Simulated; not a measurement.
**W2O5: one candidate structure**

Where does W2O5 go from the start given, structure listed in a database for this formula (Cmcm, No. 63)?

Program: an electronic-structure code. Level of theory: DFT r2SCAN, scalar-relativistic, plane waves, PAW. These are calculated values, not measurements.

1 further run of the same task is left out (set aside as unsound or not needed).

## Step 1: Starting point

It takes space group Cmcm (No. 63, orthorhombic). Conventional cell: a = 7.721 Å, b = 7.731 Å, c = 7.660 Å, α = 90.00°, β = 90.00°, γ = 90.00°. W (site symmetry m2m) has 6 O at 1.92 to 1.98 Å as nearest neighbours. W (site symmetry m2m) has 4 O at 1.89 to 1.91 Å as nearest neighbours. Around O (site symmetry m) lie 2 W at 1.91 to 1.95 Å. O (site symmetry m2m) has 2 W at 1.89 to 1.98 Å as nearest neighbours. Around O (site symmetry m2m) lie 2 W at 1.90 to 1.96 Å. O (site symmetry 2/m) is surrounded by 2 W at 1.92 Å.

As a file:

```
W O
1.0
     3.86071   -3.86538    0.00000
     3.86071    3.86538    0.00000
     0.00000    0.00000    7.65997
W O
4 10
Cartesian
  3.8607 -0.0620 5.7450
  3.8607 0.0620 1.9150
  3.8607 3.8014 5.7450
  3.8607 -3.8014 1.9150
  5.8139 -0.0624 5.7450
  1.9075 -0.0624 5.7450
  1.9075 0.0624 1.9150
  5.8139 0.0624 1.9150
  3.8607 1.9132 5.7450
  3.8607 -1.9132 1.9150
  3.8607 -2.0252 5.7450
  3.8607 2.0252 1.9150
  3.8607 0.0000 3.8300
  3.8607 0.0000 0.0000
```

## Step 2: A first look at the start

input.yaml

```yaml
crystal:
  lattice:
    - [3.860713, -3.865385, 0.0]
    - [3.860713, 3.865385, 0.0]
    - [0.0, 0.0, 7.659966]
  atoms:
    - { symbol: W, position: [0.508016, 0.491984, 0.75] }
    - { symbol: W, position: [0.491984, 0.508016, 0.25] }
    - { symbol: W, position: [0.00828, 0.99172, 0.75] }
    - { symbol: W, position: [0.99172, 0.00828, 0.25] }
    - { symbol: O, position: [0.761032, 0.74488, 0.75] }
    - { symbol: O, position: [0.25512, 0.238968, 0.75] }
    - { symbol: O, position: [0.238968, 0.25512, 0.25] }
    - { symbol: O, position: [0.74488, 0.761032, 0.25] }
    - { symbol: O, position: [0.252523, 0.747477, 0.75] }
    - { symbol: O, position: [0.747477, 0.252523, 0.25] }
    - { symbol: O, position: [0.761968, 0.238032, 0.75] }
    - { symbol: O, position: [0.238032, 0.761968, 0.25] }
    - { symbol: O, position: [0.5, 0.5, 0.5] }
    - { symbol: O, position: [0.5, 0.5, 0.0] }
basis:
  ecutwfc: 500
kpoints:
  mp_grid: { grid: [4, 4, 4] }
hamiltonian:
  xc: r2scan
scf:
  occupations: { method: gaussian, width: 0.1 }
  lower_state_search: "off"
output:
  forces: true
  stress: true
  eigenvalues: true
```

Command:

```sh
$ dft run input.yaml --threads 1 --pin off --max-ram 3072MiB --backend cpu --events-out ev --progress --plain --runs-dir out
```

What it wrote, shortened:

```text
Warning: RAYON_NUM_THREADS=1 ignored (pool sized by the plan → 1); use --threads N
[...]
Pseudopotentials: kind: paw
Pseudopotential: W, paw, valence charge 14, recommended cutoff 500 eV (meta_gga), W.paw
Pseudopotential: O, paw, valence charge 6, recommended cutoff 500 eV (meta_gga), O.paw
Functional definition: r2SCAN
[...]
Crystal: 14 atoms, lattice volume = 228.622 Å³
Basis set: ecut = 500 eV, 5795 PW (Γ), exchange–correlation on 160×160×240 points (64 copies of the dense FFT grid, shifted against one another)
Bands: 72, of which v1, the nominal top of the filled ones, is band 58 counted from 1 (57 counted from 0)
Symmetry: 8 space group operations
Space group: Cmcm (ITA 63), of the structure as read, at distance tolerance 6.1e-5 Å
[...]
Entropy (-TS):   -0.030597 eV (-2.185 meV/atom)
Fermi energy:    6.530155 eV
[...]
--- Forces (eV/Å), atoms counted from 1 ---
  atom   1  W      0.00000000    -0.02138625     0.00000000
  atom   2  W     -0.00000000     0.02138625    -0.00000000
  atom   3  W      0.00000000    -0.06159105     0.00000000
  atom   4  W     -0.00000000     0.06159105    -0.00000000
  atom   5  O      0.57364650     0.01341294     0.00000000
  atom   6  O     -0.57364650     0.01341294    -0.00000000
  atom   7  O     -0.57364650    -0.01341294    -0.00000000
  atom   8  O      0.57364650    -0.01341294     0.00000000
[...]
--- Stress (GPa, compression-positive) ---
      -13.528044       0.000000      -0.000000
        0.000000     -13.685471       0.000000
       -0.000000       0.000000      -9.605287
  P = ⅓ Tr σ = -12.2729 GPa (-122.729 kbar)
--- Band table (eV; the first three rows and the last of 21) ---
[...]
```

Wall time 17 s (1 thread of AMD EPYC 9R45 (Zen 5), shared host); peak memory 1 GiB.

Read-out: pressure -12.3 GPa, largest force 0.57 eV/Å, gap on this mesh none (metal). With stress or forces this large, a rough relaxation on a coarse mesh goes ahead of the careful one.

(Continued in part 2 of 4.)
